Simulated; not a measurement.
**ZrHO+ (quintet): correlated methods under varied settings at a displaced geometry (v2)**

Aim: run ZrHO+ (quintet) at one geometry under a spread of methods and options, and see what each costs and gives.

Computed with an electronic-structure code, Gaussian basis. Level: the settings change from run to run.

23 further runs of the same task are left out: 8 for a known fault of the program, 5 that didn't finish, 10 set aside as unsound or not needed.

### 1 The system

The geometry is a PBE0/def2-TZVP stationary point (not a proven minimum) with its atoms shifted at random (size 0.100 Å). No spin-orbit coupling is included. Elements past krypton take def2 core potentials.

3 atoms, charge 1, spin multiplicity 5.

Atoms are counted from 1 here; the program's logs count them from 0.

Bond lengths: Zr1–O2 2.330 Å, O2–H3 0.967 Å. Angles: Zr1–O2–H3 132.5°.

### 2 MP2 on ROHF/def2-SVP

Contents of in.yaml:

```yaml
crystal:
  periodic: [false, false, false]
  atoms:
    - {symbol: Zr, position_ang: [0.084376, -0.161986, 1.777452]}
    - {symbol: O, position_ang: [-0.080498, -0.256328, -0.544540]}
    - {symbol: H, position_ang: [-0.003878, 0.418313, -1.232912]}
basis:
  gaussian: {orbitals: def2-SVP}
total_charge: 1
magnetization: {spin_polarized: false, initial_magnetization: 4}
correlation: {method: mp2, electrons: all}
```

On the command line:

```bash
> dft run in.yaml --threads 1 --pin off --events-out ev --progress --plain --max-ram 2393MiB
```

The program printed, cut to the lines that bear on the results:

```text
Functional definition: HF
  name "HF"
  cite "Fock, Z. Phys. 61, 126 (1930) doi:10.1007/BF01340294"
  parent pbe
[...]
511 factors; integrals over basis functions are off by at most 7.0e-4 eV
[...]
mean field -3308.64337732 eV, -121.5904014376 hartree, gradient 5.9e-6 eV, S^2 6.000000; 27 other end points of the search recorded, 0 dependent functions left out
[...]
reference -3308.64337732 eV, -121.5904014376 hartree; 12, 8 occupied and 38, 42 virtual orbitals, 511 factors
second order -7.92425570 eV of doubles, -0.15907840 eV of singles
Total energy: -3316.72671142 eV, -121.8874584866 hartree
```

Run time: 5.5 s. Hardware: 1 thread of AMD EPYC 9R45, shared host.

### 3 HF/def2-SVP

Edit in.yaml of step 2 so:

```diff
@@ -9,3 +9,4 @@
 total_charge: 1
-magnetization: {spin_polarized: false, initial_magnetization: 4}
-correlation: {method: mp2, electrons: all}
+magnetization: {spin_polarized: true, initial_magnetization: 4}
+hamiltonian: {xc: hf, pseudopotentials: {relativity: scalar}}
+output: {orbitals: {seedname: orbitals}}
```

The command is unchanged.

The program printed, cut to the lines that bear on the results:

```text
Functional definition: HF
  name "HF"
  cite "Fock, Z. Phys. 61, 126 (1930) doi:10.1007/BF01340294"
  parent pbe
[...]
511 factors; integrals over basis functions are off by at most 7.0e-4 eV
[...]
mean field -3310.19159054 eV, -121.6472972238 hartree, gradient 9.1e-6 eV, S^2 6.009204; 12 other end points of the search recorded, 0 dependent functions left out
reference -3310.19159054 eV, -121.6472972238 hartree; 12, 8 occupied and 38, 42 virtual orbitals, 511 factors
Total energy: -3310.19159054 eV, -121.6472972238 hartree
Relativity: scalar
```

Wall time 2.2 s (1 thread of AMD EPYC 9R45, shared host).

From the report: ⟨S²⟩ of the determinant 6.009 (pure quintet: 6.00).

### 4 BCCD(T) on UHF/def2-SVP

Edit in.yaml of step 3 so:

```diff
@@ -10,3 +10,2 @@
 magnetization: {spin_polarized: true, initial_magnetization: 4}
-hamiltonian: {xc: hf, pseudopotentials: {relativity: scalar}}
-output: {orbitals: {seedname: orbitals}}
+correlation: {method: bccd_t, electrons: outside_noble_gas, diis_vectors: 12}
```

The command is unchanged.

The program printed, cut to the lines that bear on the results:

```text
Functional definition: HF
  name "HF"
  cite "Fock, Z. Phys. 61, 126 (1930) doi:10.1007/BF01340294"
  parent pbe
[...]
511 factors; integrals over basis functions are off by at most 7.0e-4 eV
[...]
mean field -3308.85674808 eV, -121.5982426683 hartree, gradient 6.4e-6 eV, S^2 6.009220; 52 other end points of the search recorded, 0 dependent functions left out
determinant -3308.85674808 eV, -121.5982426683 hartree, with singles and doubles -3313.79171689 eV, -121.7795994270 hartree
determinant -3308.85337036 eV, -121.5981185395 hartree, with singles and doubles -3313.78802166 eV, -121.7794636298 hartree
determinant -3308.76879619 eV, -121.5950104959 hartree, with singles and doubles -3313.71092187 eV, -121.7766302648 hartree
determinant -3308.75850860 eV, -121.5946324339 hartree, with singles and doubles -3313.70151650 eV, -121.7762846238 hartree
[...]
determinant -3308.37359738 eV, -121.5804872076 hartree, with singles and doubles -3313.50329291 eV, -121.7690000413 hartree
determinant -3308.33182618 eV, -121.5789521443 hartree, with singles and doubles -3313.43730668 eV, -121.7665750921 hartree
determinant -3308.25691555 eV, -121.5761992292 hartree, with singles and doubles -3313.38367648 eV, -121.7646042186 hartree
5 core orbitals not correlated: weight in the atoms' cores, before any rotation towards them, 0.961 or more for the frozen orbitals, at most 0.038 for the correlated occupied ones
reference -3308.85674808 eV, -121.5982426683 hartree; 7, 3 occupied and 38, 42 virtual orbitals, 511 factors
second order -4.43186223 eV of doubles, -0.00000000 eV of singles
cycle   1  -4.93446461 eV  change    4.5e-3 eV  update   3.9e-3
[...]
cycle  15  -4.93389120 eV  change    7.0e-6 eV  update   8.7e-6
perturbative correction -0.07398523 eV, -0.0027189070 hartree
Total energy: -3313.86462451 eV, -121.7822787326 hartree
```

Run time: 41 s. Hardware: 1 thread of AMD EPYC 9R45, shared host.

From the report: ⟨S²⟩ of the determinant 6.009 (pure quintet: 6.00); correlation -5.0079 eV; largest double amplitude 0.04.

### 5 CCSD/def2-SVP

Edit in.yaml of step 4 so:

```diff
@@ -9,3 +9,6 @@
 total_charge: 1
-magnetization: {spin_polarized: true, initial_magnetization: 4}
-correlation: {method: bccd_t, electrons: outside_noble_gas, diis_vectors: 12}
+magnetization: {spin_polarized: false, initial_magnetization: 4}
+hamiltonian: {xc: {name: PBE0}}
+correlation: {method: ccsd, electrons: valence}
+accuracy: high
+output: {forces: true}
```

The command is unchanged.

The program printed, cut to the lines that bear on the results:

```text
Functional definition: PBE0
  name "PBE0"
  cite "Adamo & Barone, J. Chem. Phys. 110, 6158 (1999) doi:10.1063/1.478522"
  cite "Perdew, Burke & Ernzerhof, Phys. Rev. Lett. 77, 3865 (1996) doi:10.1103/PhysRevLett.77.3865"
  parent pbe
[...]
992 factors; integrals over basis functions are off by at most 3.6e-9 eV
[...]
mean field -3327.21627366 eV, -122.2729427888 hartree, gradient 9.5e-8 eV, S^2 6.000000; 7 other end points of the search recorded, 0 dependent functions left out
[...]
1 core orbitals not correlated: weight in the atoms' cores, before any rotation towards them, 1.000 or more for the frozen orbitals, at most 0.000 for the correlated occupied ones
reference -3308.43473462 eV, -121.5827339595 hartree; 11, 7 occupied and 38, 42 virtual orbitals, 992 factors
second order -8.04945470 eV of doubles, -0.29416479 eV of singles
cycle   1  -8.63595486 eV  change   -2.9e-1 eV  update   5.4e-2
[...]
cycle  61  -8.82841090 eV  change  -2.0e-10 eV  update   1.9e-9
[...]
Total energy: -3317.26314551 eV, -121.9071720759 hartree
Atom 0 at     0.084376    -0.161986     1.777452 Å, force     0.015203    -0.014479     0.279060 eV/Å
Atom 1 at    -0.080498    -0.256328    -0.544540 Å, force    -0.072365    -0.538703     0.374238 eV/Å
Atom 2 at    -0.003878     0.418313    -1.232912 Å, force     0.057161     0.553182    -0.653299 eV/Å
Dipole moment:     0.026484     0.233257    -0.238115 e Å
```

Wall time 47 s (1 thread of AMD EPYC 9R45, shared host); peak memory 0.35 GiB.

From the report: correlation -8.8284 eV; T1 0.026; largest double amplitude 0.03. The orbitals are Kohn-Sham ones, so correlation energy and T1 don't compare with those on Hartree-Fock orbitals.

### 6 CCSD on ROHF/def2-SVP

Edit in.yaml of step 5 so:

```diff
@@ -10,5 +10,3 @@
 magnetization: {spin_polarized: false, initial_magnetization: 4}
-hamiltonian: {xc: {name: PBE0}}
-correlation: {method: ccsd, electrons: valence}
+correlation: {method: ccsd, electrons: outside_noble_gas}
 accuracy: high
-output: {forces: true}
```

The command is unchanged.

The program printed, cut to the lines that bear on the results:

```text
Functional definition: HF
  name "HF"
  cite "Fock, Z. Phys. 61, 126 (1930) doi:10.1007/BF01340294"
  parent pbe
[...]
992 factors; integrals over basis functions are off by at most 3.6e-9 eV
[...]
mean field -3308.64343602 eV, -121.5904035947 hartree, gradient 4.8e-8 eV, S^2 6.000000; 52 other end points of the search recorded, 0 dependent functions left out
[...]
determinant -3308.64343602 eV, -121.5904035947 hartree, with singles and doubles -3313.69168986 eV, -121.7759235016 hartree
determinant -3308.63973032 eV, -121.5902674127 hartree, with singles and doubles -3313.68786054 eV, -121.7757827765 hartree
determinant -3308.55607858 eV, -121.5871932681 hartree, with singles and doubles -3313.61374560 eV, -121.7730591026 hartree
determinant -3308.54877951 eV, -121.5869250319 hartree, with singles and doubles -3313.60497725 eV, -121.7727368719 hartree
[...]
determinant -3308.17456313 eV, -121.5731728337 hartree, with singles and doubles -3313.41774700 eV, -121.7658562870 hartree
determinant -3308.13749076 eV, -121.5718104493 hartree, with singles and doubles -3313.37937334 eV, -121.7644460811 hartree
determinant -3308.06218368 eV, -121.5690429650 hartree, with singles and doubles -3313.33554483 eV, -121.7628354130 hartree
determinant -3307.93619591 eV, -121.5644130000 hartree, with singles and doubles -3313.20045786 eV, -121.7578710586 hartree
5 core orbitals not correlated: weight in the atoms' cores, before any rotation towards them, 0.966 or more for the frozen orbitals, at most 0.033 for the correlated occupied ones
reference -3308.64343602 eV, -121.5904035947 hartree; 7, 3 occupied and 38, 42 virtual orbitals, 992 factors
second order -4.47241134 eV of doubles, -0.07511756 eV of singles
cycle   1  -5.05351324 eV  change    1.9e-6 eV  update   6.8e-6
[...]
cycle  44  -5.05350501 eV  change  -1.8e-10 eV  update  8.5e-10
Total energy: -3313.69694103 eV, -121.7761164783 hartree
```

Wall time 89 s (1 thread of AMD EPYC 9R45, shared host).

From the report: correlation -5.0535 eV; T1 0.017; largest double amplitude 0.06.

### 7 CCSD on ROHF/def2-SVP

Edit in.yaml of step 6 so:

```diff
@@ -10,3 +10,2 @@
 magnetization: {spin_polarized: false, initial_magnetization: 4}
-correlation: {method: ccsd, electrons: outside_noble_gas}
-accuracy: high
+correlation: {method: ccsd, electrons: valence}
```

Launched as before.

The program printed, cut to the lines that bear on the results:

```text
Functional definition: HF
  name "HF"
  cite "Fock, Z. Phys. 61, 126 (1930) doi:10.1007/BF01340294"
  parent pbe
[...]
511 factors; integrals over basis functions are off by at most 7.0e-4 eV
[...]
mean field -3308.64337732 eV, -121.5904014376 hartree, gradient 5.9e-6 eV, S^2 6.000000; 48 other end points of the search recorded, 0 dependent functions left out
[...]
determinant -3308.64337732 eV, -121.5904014376 hartree, with singles and doubles -3317.27231169 eV, -121.9075089266 hartree
determinant -3308.63967219 eV, -121.5902652766 hartree, with singles and doubles -3317.26846054 eV, -121.9073673997 hartree
determinant -3308.55602157 eV, -121.5871911727 hartree, with singles and doubles -3317.19308572 eV, -121.9045974260 hartree
determinant -3308.54872168 eV, -121.5869229067 hartree, with singles and doubles -3317.18512325 eV, -121.9043048107 hartree
[...]
determinant -3308.19770400 eV, -121.5740232449 hartree, with singles and doubles -3316.97179362 eV, -121.8964650914 hartree
determinant -3308.17670703 eV, -121.5732516208 hartree, with singles and doubles -3316.83780410 eV, -121.8915410674 hartree
determinant -3308.17449914 eV, -121.5731704820 hartree, with singles and doubles -3316.91734234 eV, -121.8944640437 hartree
determinant -3308.13742276 eV, -121.5718079505 hartree, with singles and doubles -3316.88102091 eV, -121.8931292556 hartree
determinant -3308.06212664 eV, -121.5690408688 hartree, with singles and doubles -3316.81798519 eV, -121.8908127357 hartree
1 core orbitals not correlated: weight in the atoms' cores, before any rotation towards them, 1.000 or more for the frozen orbitals, at most 0.000 for the correlated occupied ones
reference -3308.64337732 eV, -121.5904014376 hartree; 11, 7 occupied and 38, 42 virtual orbitals, 511 factors
second order -7.86371637 eV of doubles, -0.15828174 eV of singles
cycle   1  -8.63126048 eV  change    1.7e-6 eV  update   7.1e-6
Total energy: -3317.27463780 eV, -121.9075944097 hartree
```

Wall time 80 s (1 thread of AMD EPYC 9R45, shared host); peak memory 0.25 GiB.

From the report: correlation -8.6313 eV; T1 0.015; largest double amplitude 0.03.

### 8 CCSD(T) on UHF/def2-SVP

Edit in.yaml of step 7 so:

```diff
@@ -9,3 +9,3 @@
 total_charge: 1
-magnetization: {spin_polarized: false, initial_magnetization: 4}
-correlation: {method: ccsd, electrons: valence}
+magnetization: {spin_polarized: true, initial_magnetization: 4}
+correlation: {method: ccsd_t, electrons: all, diis_vectors: 2}
```

The command is unchanged.

The program printed, cut to the lines that bear on the results:

```text
Functional definition: HF
  name "HF"
  cite "Fock, Z. Phys. 61, 126 (1930) doi:10.1007/BF01340294"
  parent pbe
[...]
511 factors; integrals over basis functions are off by at most 7.0e-4 eV
[...]
mean field -3308.85674808 eV, -121.5982426683 hartree, gradient 6.4e-6 eV, S^2 6.009220; 52 other end points of the search recorded, 0 dependent functions left out
determinant -3308.85674808 eV, -121.5982426683 hartree, with singles and doubles -3317.33051424 eV, -121.9096478309 hartree
determinant -3308.85337036 eV, -121.5981185395 hartree, with singles and doubles -3317.32669886 eV, -121.9095076185 hartree
determinant -3308.76879619 eV, -121.5950104959 hartree, with singles and doubles -3317.25102898 eV, -121.9067268016 hartree
determinant -3308.75850860 eV, -121.5946324339 hartree, with singles and doubles -3317.24301048 eV, -121.9064321270 hartree
[...]
determinant -3308.39174829 eV, -121.5811542413 hartree, with singles and doubles -3317.02672249 eV, -121.8984836900 hartree
determinant -3308.38310486 eV, -121.5808366011 hartree, with singles and doubles -3316.89523699 eV, -121.8936516871 hartree
determinant -3308.37359738 eV, -121.5804872076 hartree, with singles and doubles -3316.97260498 eV, -121.8964949081 hartree
determinant -3308.33182618 eV, -121.5789521443 hartree, with singles and doubles -3316.93813687 eV, -121.8952282286 hartree
determinant -3308.25691555 eV, -121.5761992292 hartree, with singles and doubles -3316.87474470 eV, -121.8928986094 hartree
reference -3308.85674808 eV, -121.5982426683 hartree; 12, 8 occupied and 38, 42 virtual orbitals, 511 factors
second order -7.82947077 eV of doubles, -0.00000000 eV of singles
cycle   1  -8.47621145 eV  change   -1.1e-6 eV  update   5.4e-6
perturbative correction -0.14294046 eV, -0.0052529650 hartree
Total energy: -3317.47589999 eV, -121.9149906588 hartree
```

Run time: 2 min. Hardware: 1 thread of AMD EPYC 9R45, shared host; peak memory 0.27 GiB.

From the report: ⟨S²⟩ of the determinant 6.009 (pure quintet: 6.00); correlation -8.6192 eV; T1 0.012; largest double amplitude 0.03.

### 9 All runs side by side

```
                           level         correlated  functions  energy (eV)   time
            MP2 on ROHF/def2-SVP                all         50   -3316.7267  5.5 s
    HF/def2-SVP (relativity set)                            50   -3310.1916  2.2 s
         BCCD(T) on UHF/def2-SVP  outside noble gas         50   -3313.8646   41 s
CCSD/def2-SVP (on PBE0 orbitals)            valence         50   -3317.2631   47 s
           CCSD on ROHF/def2-SVP  outside noble gas         50   -3313.6969   89 s
           CCSD on ROHF/def2-SVP            valence         50   -3317.2746   80 s
         CCSD(T) on UHF/def2-SVP                all         50   -3317.4759  2 min
```

### 10 Outcome

```
quantity                                value
    runs                                    7
quickest  HF/def2-SVP (relativity set), 2.2 s
 slowest       CCSD(T) on UHF/def2-SVP, 2 min
```

In words: Total energies in different bases, with other cores or another treatment of relativity can't be set against each other. CCSD(T) on UHF/def2-SVP took 52 times as long as HF/def2-SVP (relativity set); the jobs differ in more than the method.
